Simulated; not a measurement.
# SnS2: the cost of one run

Computed with an electronic-structure code (DFT PBE+D3(BJ), scalar-relativistic, plane waves, PAW, unless a step's input says otherwise).

## (1) The starting structure

Symmetry: P-3m1, No. 164, trigonal system. Conventional cell: a = 3.676 Å, b = 3.676 Å, c = 22.922 Å, α = 90.00°, β = 90.00°, γ = 120.00°. Around S (site symmetry 3m) lie 3 Sn at 2.58 Å. Sn (site symmetry -3m) has 6 S at 2.58 Å as nearest neighbours.

As a file:

```
S Sn
1.0
     3.67585    0.00000    0.00000
    -1.83792    3.18338    0.00000
     0.00000    0.00000   22.92206
S Sn
2 1
Direct
  0.00000 0.00000 0.43626
  0.66667 0.33333 0.56374
  0.33333 0.66667 0.50001
```

Free-standing sheet.

## (2) Relaxing the sheet and its cell in the plane

Contents of input.yaml:

```yaml
crystal:
  lattice:
    - [3.67584688, 0.0, 0.0]
    - [-1.83792344, 3.18337678, 0.0]
    - [0.0, 0.0, 22.9220642069]
  atoms:
    - { symbol: S, position: [0.0, 0.0, 0.4362608843] }
    - { symbol: Sn, position: [0.33333333, 0.66666666, 0.5000075941] }
    - { symbol: S, position: [0.66666667, 0.33333334, 0.5637391157] }
basis:
  ecutwfc: 420
  fft_grid_basis: typed
kpoints:
  mp_grid: { grid: [12, 12, 1] }
hamiltonian:
  xc: pbe
  dispersion: d3bj
scf:
  occupations: { method: gaussian, width: 0.05 }
output:
  forces: true
  eigenvalues: true
  stress: true
efield:
  axis: 3
  dipole_correction: true
  ramp_width: 0.04
relax:
  adjacent_minimum: "off"
  f_tol: 0.02
  max_steps: 60
  cell: { fix: [c, alpha, beta], stress_tol: 0.05 }
```

The run is started by

```bash
$ dft run input.yaml --threads 1 --pin off --max-ram 2211MiB --backend cpu --events-out ev --progress --plain --runs-dir out
```

**Question.** How long does this run take on 1 thread of Intel Xeon 6975P-C (Granite Rapids), shared host, and how much memory does it need?

About 25 s, with a peak of 0.51 GiB.
